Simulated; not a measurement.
# TaTiTe4: guest atoms put in, part 2 of 4

This session takes TaTiTe4 and sets out to relax the crystal and test it as a host for K.

DFT r2SCAN, scalar-relativistic, plane waves, PAW. The steps go on from the part before.

### Step 3. The relaxation

Input file input.yaml:

```yaml
crystal:
  lattice:
    - [3.7363065481, 0.0, 0.0]
    - [-1.868153274, 3.235736387, 0.0]
    - [0.0, 0.0, 14.1327795798]
  atoms:
    - { symbol: Ti, position: [0.0, 0.0, 0.5] }
    - { symbol: Ta, position: [0.0, 0.0, 0.0] }
    - { symbol: Te, position: [0.66666667, 0.33333333, 0.871914] }
    - { symbol: Te, position: [0.66666667, 0.33333333, 0.377101] }
    - { symbol: Te, position: [0.33333333, 0.66666667, 0.622899] }
    - { symbol: Te, position: [0.33333333, 0.66666667, 0.128086] }
basis:
  ecutwfc: 500
kpoints:
  mp_grid: { grid: [12, 12, 2] }
hamiltonian:
  xc: r2scan
scf:
  occupations: { method: gaussian, width: 0.1 }
output:
  forces: true
  stress: true
  eigenvalues: true
  write_density: true
  write_potential: true
  elf: true
  volumetric_format: npy
relax:
  adjacent_minimum: "off"
  f_tol: 0.02
  max_steps: 70
  cell: { stress_tol: 0.1 }
```

The run is started by

```
$ dft run input.yaml --threads 2 --pin off --max-ram 5120MiB --backend cpu --events-out ev --progress --plain --runs-dir out
```

The log of the run:

```text
Warning: RAYON_NUM_THREADS=2 ignored (pool sized by the plan → 2); use --threads N
Engine: dft, x86_64-unknown-linux-gnu
Pseudopotentials: kind: paw
Pseudopotential: Ti, paw, valence charge 12, recommended cutoff 500 eV (meta_gga), Ti.paw
Pseudopotential: Ta, paw, valence charge 13, recommended cutoff 500 eV (meta_gga), Ta.paw
Pseudopotential: Te, paw, valence charge 16, recommended cutoff 500 eV (meta_gga), Te.paw
Functional definition: r2SCAN
  parameter k0 = 0.174
  parameter k1 = 0.065
  parameter a1 = 4.9479
  exchange = r2scan_x(k0 = k0, k1 = k1, a1 = a1)
  correlation = r2scan_c
Crystal: 6 atoms, lattice volume = 170.861 Å³
Basis set: ecut = 500 eV, 4347 PW (Γ), exchange–correlation on 120×120×432 points (64 copies of the dense FFT grid, shifted against one another)
Bands: 54, of which v1, the nominal top of the filled ones, is band 45 counted from 1 (44 counted from 0)
Symmetry: 12 space group operations
Space group: P-3m1 (ITA 164), of the structure as read, at distance tolerance 5.5e-5 Å
k-points: 38 of 288
Non-local potential: Ti, projectors of the file, l = 0: 3, l = 1: 2, l = 2: 3, l = 3: 1
Non-local potential: Ta, projectors of the file, l = 0: 3, l = 1: 2, l = 2: 2, l = 3: 1
Non-local potential: Te, projectors of the file, l = 0: 2, l = 1: 2, l = 2: 2, l = 3: 2
PAW form: soft (Blöchl's): semilocal exchange-correlation on the pseudo side does not see the compensation charge
PAW frozen core: Ti, regenerated for the run's functional (the file was generated under x = pbe(κ = 0.804, μ = 0.2195149727645171), c = pbe(β = 0.06672455060314922))
PAW frozen core: Ta, regenerated for the run's functional (the file was generated under x = pbe(κ = 0.804, μ = 0.2195149727645171), c = pbe(β = 0.06672455060314922))
PAW frozen core: Te, regenerated for the run's functional (the file was generated under x = pbe(κ = 0.804, μ = 0.2195149727645171), c = pbe(β = 0.06672455060314922))
PAW one-centre angular grid: Ti, 590 points (default); XC on 160 Gauss nodes
PAW one-centre angular grid: Ta, 590 points (default); XC on 160 Gauss nodes
PAW one-centre angular grid: Te, 590 points (default); XC on 160 Gauss nodes
Initial density: superposition of atomic densities (neutral atoms: chi_scale 0, normalization atom), corrected by the library's trained network
Initial wavefunctions: pseudopotential atomic-orbital guess
Functional: x = r2scan, c = r2scan; τ floored in thin density (d = 2e-4 eV/Å³)
SCF iter   1: F=—  HF=-40431.667881 eV  |F-HF|=—  |Δ(HF+E_count)|=         —  Δρ=1.78e-2  dr2=1.77e0  dr2_τ=4.69e-2  ethr=1.77e-3  ⟨swp⟩=7.1  Hψ=7976  notcnv=0
preconditioner: auto → LDOS  [metal: Δε(μ)=0.069 eV  Ē_g=7.160 eV  σ=0.100 eV  W_gap=0.36  n_scr=52 (ndim 8)  ℏωp=16.3 eV  f_vac=0.034  D(μ)=2.07/eV (n_scr^D=6)  β→1.0]
SCF iter   2: F=—  HF=-40432.136100 eV  |F-HF|=—  |Δ(HF+E_count)|=   4.68e-1  Δρ=4.47e-2  dr2=1.08e1  dr2_τ=2.41e-1  ethr=1.77e-3  ⟨swp⟩=3.5  Hψ=3689  notcnv=0  defer=82  recentre
SCF iter   3: F=—  HF=-40431.660213 eV  |F-HF|=—  |Δ(HF+E_count)|=   4.76e-1  Δρ=6.77e-3  dr2=3.00e-1  dr2_τ=1.74e-3  ethr=1.77e-3  ⟨swp⟩=3.1  Hψ=3045  notcnv=0  defer=84
SCF iter   4: F=—  HF=-40431.649217 eV  |F-HF|=—  |Δ(HF+E_count)|=   1.10e-2  Δρ=4.57e-4  dr2=2.29e-3  dr2_τ=6.84e-5  ethr=3.37e-4  ⟨swp⟩=2.0  Hψ=2523  notcnv=0  defer=89
SCF iter   5: F=—  HF=-40431.649232 eV  |F-HF|=—  |Δ(HF+E_count)|=   1.51e-5  Δρ=5.66e-4  dr2=2.15e-3  dr2_τ=2.06e-5  ethr=2.57e-6  ⟨swp⟩=2.0  Hψ=2479  notcnv=0  defer=89
SCF iter   6: F=—  HF=-40431.649158 eV  |F-HF|=—  |Δ(HF+E_count)|=   7.36e-5  Δρ=1.09e-4  dr2=1.16e-4  dr2_τ=7.10e-7  ethr=2.42e-6  ⟨swp⟩=1.6  Hψ=2028  notcnv=0  defer=89
SCF iter   7: F=—  HF=-40431.649156 eV  |F-HF|=—  |Δ(HF+E_count)|=   2.86e-6  Δρ=5.68e-5  dr2=2.59e-5  dr2_τ=2.03e-7  ethr=1.30e-7  ⟨swp⟩=1.1  Hψ=1974  notcnv=0  defer=89
SCF iter   8: F=—  HF=-40431.649225 eV  |F-HF|=—  |Δ(HF+E_count)|=   6.91e-5  Δρ=1.03e-5  dr2=7.77e-7  dr2_τ=8.54e-9  ethr=2.91e-8  ⟨swp⟩=1.3  Hψ=2012  notcnv=0  defer=91
SCF iter   9: F=-40431.649225 eV  HF=-40431.649225 eV  |F-HF|=3.85e-9  |Δ(HF+E_count)|=   3.07e-8  Δρ=1.85e-6  dr2=3.86e-9  dr2_τ=2.33e-10  ethr=1.12e-10  ⟨swp⟩=16.0  Hψ=14547  notcnv=0
SCF 1 converged in 9 iterations: F = -40431.649225 eV  dr2 = 3.86e-9
relax step   1: F+E_penalty+E_count = -40431.64922460 eV  Δ(F+E_penalty+E_count) = +0.000e0 eV  max|allowed force component| = 2.950e-1 eV/Å  Δτ_max = 0.0000 Å  P = -0.349 GPa  Ω = 170.861 Å³  (9 SCF iters, dr2 threshold 1.00e-7 eV, accepted)
Crystal: 6 atoms, lattice volume = 178.053 Å³
Basis set: ecut = 500 eV, 4461 PW (Γ), exchange–correlation on 120×120×432 points (64 copies of the dense FFT grid, shifted against one another)
Initial density: handed on by an earlier stage of this run
Initial wavefunctions: those handed on with the density
iter 1 solved again at ethr=2.48e-4 eV; its pass at ethr=3.10e-3 eV (dr2=2.21e-1 eV) is discarded
SCF iter   1: F=—  HF=-40431.109539 eV  |F-HF|=—  |Δ(HF+E_count)|=         —  Δρ=5.55e-3  dr2=2.19e-1  dr2_τ=4.08e-1  ethr=2.48e-4  ⟨swp⟩=1.0  Hψ=11119  notcnv=0
preconditioner: auto → LDOS  [metal: Δε(μ)=0.050 eV  Ē_g=6.982 eV  σ=0.100 eV  W_gap=0.27  n_scr=52 (ndim 8)  ℏωp=16.0 eV  f_vac=0.093  D(μ)=2.87/eV (n_scr^D=6)  β→1.0]
SCF iter   2: F=—  HF=-40431.607008 eV  |F-HF|=—  |Δ(HF+E_count)|=   4.97e-1  Δρ=5.70e-3  dr2=2.43e-1  dr2_τ=5.49e-3  ethr=2.46e-4  ⟨swp⟩=3.0  Hψ=4220  notcnv=0
SCF iter   3: F=—  HF=-40431.572474 eV  |F-HF|=—  |Δ(HF+E_count)|=   3.45e-2  Δρ=1.20e-3  dr2=4.45e-3  dr2_τ=1.87e-4  ethr=2.46e-4  ⟨swp⟩=2.5  Hψ=3291  notcnv=0  defer=69
SCF iter   4: F=—  HF=-40431.572583 eV  |F-HF|=—  |Δ(HF+E_count)|=   1.08e-4  Δρ=2.70e-4  dr2=8.48e-5  dr2_τ=1.40e-5  ethr=4.99e-6  ⟨swp⟩=2.7  Hψ=3563  notcnv=0  defer=69
SCF iter   5: F=—  HF=-40431.572715 eV  |F-HF|=—  |Δ(HF+E_count)|=   1.32e-4  Δρ=9.50e-5  dr2=3.55e-5  dr2_τ=1.10e-6  ethr=9.53e-8  ⟨swp⟩=2.0  Hψ=3434  notcnv=0  defer=69
SCF iter   6: F=—  HF=-40431.572712 eV  |F-HF|=—  |Δ(HF+E_count)|=   2.98e-6  Δρ=2.68e-5  dr2=1.42e-6  dr2_τ=1.50e-7  ethr=3.99e-8  ⟨swp⟩=2.0  Hψ=3180  notcnv=0  defer=69
SCF iter   7: F=-40431.572712 eV  HF=-40431.572712 eV  |F-HF|=3.20e-8  |Δ(HF+E_count)|=   6.32e-7  Δρ=8.96e-6  dr2=1.53e-7  dr2_τ=1.07e-8  ethr=6.74e-10  ⟨swp⟩=15.7  Hψ=16187  notcnv=0
SCF 2 converged in 7 iterations: F = -40431.572712 eV  dr2 = 1.53e-7
relax step   2: F+E_penalty+E_count = -40431.57271238 eV  Δ(F+E_penalty+E_count) = +7.651e-2 eV  max|allowed force component| = 8.652e-1 eV/Å  Δτ_max = 0.1275 Å  P = +1.307 GPa  Ω = 178.053 Å³  energy of the carried Pulay correction = -1.284e-3 eV  (7 SCF iters, dr2 threshold 6.00e-7 eV, rejected (line search))
Crystal: 6 atoms, lattice volume = 172.871 Å³
Basis set: ecut = 500 eV, 4359 PW (Γ), exchange–correlation on 120×120×432 points (64 copies of the dense FFT grid, shifted against one another)
iter 1 solved again at ethr=1.85e-4 eV; its pass at ethr=3.10e-3 eV (dr2=1.64e-1 eV) is discarded
SCF iter   1: F=—  HF=-40431.596074 eV  |F-HF|=—  |Δ(HF+E_count)|=         —  Δρ=4.72e-3  dr2=1.67e-1  dr2_τ=2.21e-1  ethr=1.85e-4  ⟨swp⟩=1.0  Hψ=10210  notcnv=0
preconditioner: auto → LDOS  [metal: Δε(μ)=0.020 eV  Ē_g=6.939 eV  σ=0.100 eV  W_gap=0.11  n_scr=52 (ndim 8)  ℏωp=16.2 eV  f_vac=0.041  D(μ)=2.91/eV (n_scr^D=6)  β→1.0]
SCF iter   2: F=—  HF=-40431.698756 eV  |F-HF|=—  |Δ(HF+E_count)|=   1.03e-1  Δρ=6.07e-3  dr2=2.85e-1  dr2_τ=6.60e-3  ethr=1.85e-4  ⟨swp⟩=3.0  Hψ=4424  notcnv=0
SCF iter   3: F=—  HF=-40431.661877 eV  |F-HF|=—  |Δ(HF+E_count)|=   3.69e-2  Δρ=1.45e-3  dr2=1.11e-2  dr2_τ=4.70e-5  ethr=1.85e-4  ⟨swp⟩=2.0  Hψ=2863  notcnv=0  defer=32
SCF iter   4: F=—  HF=-40431.661156 eV  |F-HF|=—  |Δ(HF+E_count)|=   7.21e-4  Δρ=3.24e-4  dr2=2.59e-4  dr2_τ=3.88e-5  ethr=1.24e-5  ⟨swp⟩=2.0  Hψ=2465  notcnv=0  defer=32
SCF iter   5: F=—  HF=-40431.661133 eV  |F-HF|=—  |Δ(HF+E_count)|=   2.26e-5  Δρ=9.53e-5  dr2=5.39e-5  dr2_τ=1.22e-6  ethr=2.91e-7  ⟨swp⟩=2.0  Hψ=3607  notcnv=0  defer=32
SCF iter   6: F=—  HF=-40431.661132 eV  |F-HF|=—  |Δ(HF+E_count)|=   8.55e-7  Δρ=4.05e-5  dr2=7.30e-6  dr2_τ=5.50e-8  ethr=6.06e-8  ⟨swp⟩=2.0  Hψ=2395  notcnv=0  defer=32
SCF iter   7: F=—  HF=-40431.661203 eV  |F-HF|=—  |Δ(HF+E_count)|=   7.04e-5  Δρ=1.51e-5  dr2=9.40e-7  dr2_τ=2.81e-8  ethr=8.20e-9  ⟨swp⟩=2.0  Hψ=2423  notcnv=0  defer=32
SCF iter   8: F=—  HF=-40431.661203 eV  |F-HF|=—  |Δ(HF+E_count)|=   2.96e-9  Δρ=4.45e-6  dr2=1.20e-7  dr2_τ=1.77e-9  ethr=1.06e-9  ⟨swp⟩=2.3  Hψ=2789  notcnv=0  defer=32
SCF iter   9: F=—  HF=-40431.661203 eV  |F-HF|=—  |Δ(HF+E_count)|=  4.80e-10  Δρ=1.04e-6  dr2=3.41e-9  dr2_τ=4.69e-11  ethr=1.35e-10  ⟨swp⟩=2.0  Hψ=2417  notcnv=0  defer=32
SCF iter  10: F=-40431.661203 eV  HF=-40431.661203 eV  |F-HF|=8.73e-11  |Δ(HF+E_count)|=   1.03e-9  Δρ=2.28e-7  dr2=6.22e-11  dr2_τ=2.96e-12  ethr=1.00e-12  ⟨swp⟩=9.7  Hψ=12119  notcnv=0
SCF 3 converged in 10 iterations: F = -40431.661203 eV  dr2 = 6.22e-11
relax step   3: F+E_penalty+E_count = -40431.66120265 eV  Δ(F+E_penalty+E_count) = -1.198e-2 eV  max|allowed force component| = 5.200e-3 eV/Å  Δτ_max = 0.0322 Å  P = -0.026 GPa  Ω = 172.871 Å³  energy of the carried Pulay correction = -3.641e-4 eV  (10 SCF iters, accepted)
Initial wavefunctions: pseudopotential atomic-orbital guess (no wavefunctions were taken with the density)
iter 1 solved again at ethr=2.40e-7 eV; its pass at ethr=3.10e-3 eV (dr2=2.14e-4 eV) is discarded
SCF iter   1: F=—  HF=-40431.661488 eV  |F-HF|=—  |Δ(HF+E_count)|=         —  Δρ=3.26e-5  dr2=8.35e-8  dr2_τ=4.94e-7  ethr=2.40e-7  ⟨swp⟩=3.9  Hψ=13039  notcnv=0
eigensolver tolerance schedule: the retry pair's looser diagonalisation over-reported the residual by 2560.50 of it (diagonalisation noise at 0.25 of the residual, at the tolerance the schedule requests for it); recorded, not acted on — ethr = c·dr2/N_el stays at c = 1.0e-1
preconditioner: auto → LDOS  [metal: Δε(μ)=0.031 eV  Ē_g=6.972 eV  σ=0.100 eV  W_gap=0.17  n_scr=52 (ndim 8)  ℏωp=16.2 eV  f_vac=0.048  D(μ)=2.94/eV (n_scr^D=6)  β→1.0]
SCF iter   2: F=—  HF=-40431.661579 eV  |F-HF|=—  |Δ(HF+E_count)|=   9.08e-5  Δρ=2.75e-6  dr2=2.38e-8  dr2_τ=4.91e-10  ethr=9.39e-11  ⟨swp⟩=3.0  Hψ=4270  notcnv=0
SCF iter   3: F=—  HF=-40431.661579 eV  |F-HF|=—  |Δ(HF+E_count)|=   1.45e-9  Δρ=1.56e-6  dr2=6.49e-9  dr2_τ=6.52e-10  ethr=2.67e-11  ⟨swp⟩=2.0  Hψ=3710  notcnv=0
SCF iter   4: F=-40431.661579 eV  HF=-40431.661579 eV  |F-HF|=8.73e-11  |Δ(HF+E_count)|=  6.40e-10  Δρ=2.06e-7  dr2=1.04e-10  dr2_τ=1.46e-11  ethr=1.00e-12  ⟨swp⟩=7.7  Hψ=12642  notcnv=0
SCF 4 converged in 4 iterations: F = -40431.661579 eV  dr2 = 1.04e-10
relax step   4: F+E_penalty+E_count = -40431.66157866 eV  Δ(F+E_penalty+E_count) = -3.760e-4 eV  max|allowed force component| = 5.197e-3 eV/Å  Δτ_max = 0.0000 Å  P = -0.024 GPa  Ω = 172.871 Å³  stress off target by 3.14e-2 GPa  SCF on the basis re-selected at this cell (its energy is not comparable with the rows above)  (4 SCF iters)
basis re-selected at this cell: Δ(F+E_penalty+E_count) = -3.760e-4 eV, ΔP = +0.002 GPa vs the last step (what re-selecting the basis moved, of the pressure what is left beyond the Pulay correction that the steps carried, after the strain that the cell walked since its last selection, with what the two solves' SCF thresholds leave and, on support functions, any second-order correction that the steps lacked; it is no measure of the basis error at this ecutwfc). This SCF's stress stands 3.14e-2 GPa from its target on what of the cell is left free (relax.cell.stress_tol is 1.00e-1 GPa) and its largest allowed force component is 5.20e-3 eV/Å (relax.f_tol is 2.00e-2 eV/Å): within both
SCF converged after 4 iterations
Free energy (F): -40431.661579 eV
Harris-Foulkes:  -40431.661579 eV  (|F-HF|=8.73e-11)
Internal energy: -40431.646893 eV  (E = F + TS)
E sigma→0 (E₀):  -40431.654236 eV
Entropy (-TS):   -0.014686 eV (-2.448 meV/atom)
Fermi energy:    10.008459 eV
--- Per-component energies (eV) ---
  E_band       = -1469.951855
  E_kinetic    = 1359.459855
  E_local      = -7550.068851  (includes V_loc(G=0)·N_el)
  E_nonlocal   = -1219.142386
  E_hartree    = 4280.525298
  E_xc         = -758.277572
  E_vxc        = -801.130878  (∫ρ·V_xc dr)
  E_paw        = -28226.086174  (= ΣΔE_a)
  E_vpaw       = -1867.393759  (= ΣTr[D̂ρ^β])
  E_aug_tail   = 0.000018  (compensation charges beyond the density's cutoff)
  E_vtau       = 47.273162  (kinetic-family band-sum trace: ∫τ·v_τ [+ j·A + Jᵃ·Aᵃ] dr)
  E_ewald      = -8318.186765
  E_core_change = 0.129684  (= ΣΔE_core)
  E_smearing   = -0.014686  (= −TS)
  E_closure    = 0.000000  (closes the sum)
  Σ components = -40431.661579   (vs F -40431.661579, Δ=0.00e0)
--- Forces (eV/Å), atoms counted from 1 ---
  atom   1  Ti     0.00000000    -0.00000000     0.00000000
  atom   2  Ta     0.00000000     0.00000000     0.00000000
  atom   3  Te    -0.00000000    -0.00000000     0.00199677
  atom   4  Te    -0.00000000    -0.00000000    -0.00519711
  atom   5  Te     0.00000000     0.00000000     0.00519711
  atom   6  Te     0.00000000     0.00000000    -0.00199677
  max |Σ_I F_I| component: 3.47e-18 eV/Å
--- Stress (GPa, compression-positive) ---
       -0.031362       0.000000       0.000000
       -0.000000      -0.031362       0.000000
        0.000000       0.000000      -0.010537
  P = ⅓ Tr σ = -0.0244 GPa (-0.244 kbar)
--- Band table (eV; the first three rows and the last of 38) ---
  k-point 0: bands = ["-60.6969", "-50.0878", "-27.7873", "-27.7873", "-27.7644", "-27.7644", "-27.7332", "-27.7332", "-27.7304", "-27.7304", "-27.7118", "-27.7110", "-27.4078", "-27.4078", "-27.3999", "-27.3999", "-27.3648", "-27.3648", "-27.3639", "-27.3639", "-27.3463", "-27.3453", "-26.5127", "-26.5127", "-26.4400", "-25.2681", "-25.2681", "-25.2341", "-3.3508", "-2.7123", "-2.2403", "-1.7336", "4.2005", "5.6648", "7.1285", "7.3095", "7.3095", "8.1508", "8.1508", "9.3644", "10.0345", "10.0405", "10.0405", "10.3820", "10.3820", "10.4804", "10.4804", "10.8311", "10.9206", "10.9206", "13.3421", "13.3421", "13.9696", "13.9696"]
  k-point 1: bands = ["-60.6969", "-50.0878", "-27.7873", "-27.7873", "-27.7644", "-27.7644", "-27.7332", "-27.7332", "-27.7304", "-27.7304", "-27.7118", "-27.7110", "-27.4078", "-27.4078", "-27.3999", "-27.3999", "-27.3648", "-27.3648", "-27.3639", "-27.3639", "-27.3463", "-27.3453", "-26.5127", "-26.5127", "-26.4400", "-25.2681", "-25.2681", "-25.2341", "-3.3429", "-2.7606", "-2.1419", "-1.7956", "4.3765", "5.2230", "7.3097", "7.3097", "8.0791", "8.1504", "8.1504", "8.3325", "10.0405", "10.0405", "10.3814", "10.3814", "10.4218", "10.4896", "10.4896", "10.7662", "10.9090", "10.9090", "13.3635", "13.3635", "13.9479", "13.9479"]
  k-point 2: bands = ["-60.6968", "-50.0876", "-27.7866", "-27.7861", "-27.7660", "-27.7637", "-27.7340", "-27.7338", "-27.7309", "-27.7301", "-27.7116", "-27.7105", "-27.4073", "-27.4071", "-27.4005", "-27.3993", "-27.3657", "-27.3655", "-27.3638", "-27.3634", "-27.3460", "-27.3449", "-26.5195", "-26.5137", "-26.4362", "-25.2717", "-25.2687", "-25.2324", "-3.2596", "-2.6311", "-2.1950", "-1.6860", "4.3061", "5.7509", "6.7212", "7.3386", "7.4515", "8.0831", "8.1581", "9.2186", "9.4615", "9.5922", "9.8054", "10.0108", "10.0763", "10.4925", "10.8811", "10.9096", "11.1499", "11.3063", "12.9418", "13.2374", "13.4906", "13.8411"]
  k-point 37: bands = ["-60.6943", "-50.0845", "-27.7936", "-27.7685", "-27.7685", "-27.7590", "-27.7407", "-27.7407", "-27.7340", "-27.7311", "-27.7057", "-27.7057", "-27.4058", "-27.3960", "-27.3960", "-27.3941", "-27.3698", "-27.3698", "-27.3666", "-27.3652", "-27.3395", "-27.3395", "-26.5789", "-26.5789", "-26.3777", "-25.3035", "-25.3035", "-25.2058", "-1.2626", "-1.2626", "-0.7797", "-0.7797", "4.8379", "5.3938", "5.3938", "5.7499", "5.9439", "5.9439", "6.6800", "6.9636", "7.0536", "7.0536", "7.6783", "7.6783", "11.0603", "11.1228", "11.2332", "11.2332", "11.3072", "11.3072", "12.4557", "12.4557", "13.3448", "13.3448"]
--- Relaxed structure (3 steps of the walk, 2 accepted, 1 SCFs on fresh bases) ---
  F+E_penalty+E_count = -40431.66157866 eV   max|allowed force component| = 5.197e-3 eV/Å   (the final SCF, on the basis selected at the relaxed cell)
  cell:  # Å, volume = 172.8708 Å³
    - [3.760111226596163, -2.9051520632389334e-11, 1.1124238362689582e-18]
    - [-1.880055613272922, 3.2563518433018683, -2.8888949165808538e-33]
    - [4.207802725748745e-18, 2.4293760363645176e-18, 14.11853814395245]
  atoms:
    - { symbol: Ti, position: [0.0, 0.0, 0.5000000000000001] }
    - { symbol: Ta, position: [3.6310090463976536e-36, -9.920101197137923e-36, 3.622271631530685e-71] }
    - { symbol: Te, position: [0.6666666666666667, 0.33333333333333337, 0.8741909576423472] }
    - { symbol: Te, position: [0.6666666666666667, 0.33333333333333337, 0.37845252688338554] }
    - { symbol: Te, position: [0.33333333333333326, 0.6666666666666666, 0.6215474731166146] }
    - { symbol: Te, position: [0.33333333333333326, 0.6666666666666666, 0.12580904235765292] }
```

Run time: 3.3 min. Hardware: 2 threads of Intel Xeon at 2.50GHz (Skylake/Cascade Lake), shared host; peak memory 1.1 GiB.

Relaxation path:

```csv
step,E - E(step 1) (eV/cell),largest force component (eV/Å),pressure (GPa),volume (Å³)
1,0.0000,0.2950,-0.35,170.86
2,0.0765,0.8652,1.31,178.05
3,-0.0120,0.0052,-0.03,172.87
4,-0.0124,0.0052,-0.02,172.87
```

Step 1 is the start. Step 4 repeats the geometry before it on a plane-wave basis chosen anew for that cell, so its energy need not be comparable with the rows above. Step 2 was tried and not accepted.

|  | before | after | change |
| --- | --- | --- | --- |
| a (Å) | 3.736 | 3.760 | +0.6 % |
| b (Å) | 3.736 | 3.760 | +0.6 % |
| c (Å) | 14.133 | 14.119 | -0.1 % |
| volume (Å³/atom) | 28.48 | 28.81 | +1.2 % |
| shortest distance (Å) | 2.770 | 2.767 | -0.1 % |
| space group (0.01 Å) | P-3m1 | P-3m1 | same |

The run keeps the 12 symmetry operations of the start, so it could not have lowered the symmetry.

Density in a lattice plane of the grid's cell (edges 3.76 and 14.12 Å, at 0.000 of the third edge), which holds Ti and Ta.

Ten even steps from ' ' (0.01 e/Å³) to '@' (10.03 e/Å³):
```
::          
            
            
            
            
            
            
            
..          
@@--      --
..          
            
            
            
            
            
            
            
::          
::--      --
```
Columns run along the first of these edges and rows up along the second, over one cell in 6 and 20 even steps from the bottom left corner. Atoms in the plane (fractional): Ti at (0.00, 0.50), Ta at (0.00, 0.00).

ELF in the same plane.

Ten even steps from ' ' (0.00) to '@' (0.71):
```
%%++++##++++
..++%%##%%++
..==%%%%%%==
  ..**%%**..
            
  ..**%%**..
..==%%%%%%==
..++@@##@@++
**--**%%**--
  %%..--..%%
**--**%%**--
..++@@##@@++
..==%%%%%%==
  ..**%%**..
            
  ..**%%**..
..==%%%%%%==
..++%%##%%++
%%++++##++++
  @@..==..@@
```
Columns run along the first of these edges and rows up along the second, over one cell in 6 and 20 even steps from the bottom left corner. Atoms in the plane (fractional): Ti at (0.00, 0.50), Ta at (0.00, 0.00).

Both are smooth fields of the valence electrons: close to the nuclei they are not physical.

Maxima of ELF outside the ion cores: 0.81 beside Te, off the lines to its neighbours, 1.4 Å from Te; 0.71 on the Te–Ti line, 1.3 Å from Te; 0.69 on the Te–Ta line, 1.3 Å from Te.

### Step 4. Case: 2 K put on empty site 1 in one host cell

The empty site lies 2.79 Å from the nearest host atom; the cell of 1 host cell is widened for the start only if the site is tight.

The cell holds 1 Ti, 1 Ta, 4 Te, 2 K: a = 3.760 Å, b = 3.760 Å, c = 17.468 Å, α = 90.00°, β = 90.00°, γ = 120.00°.

(Part 2 of 4 ends here.)
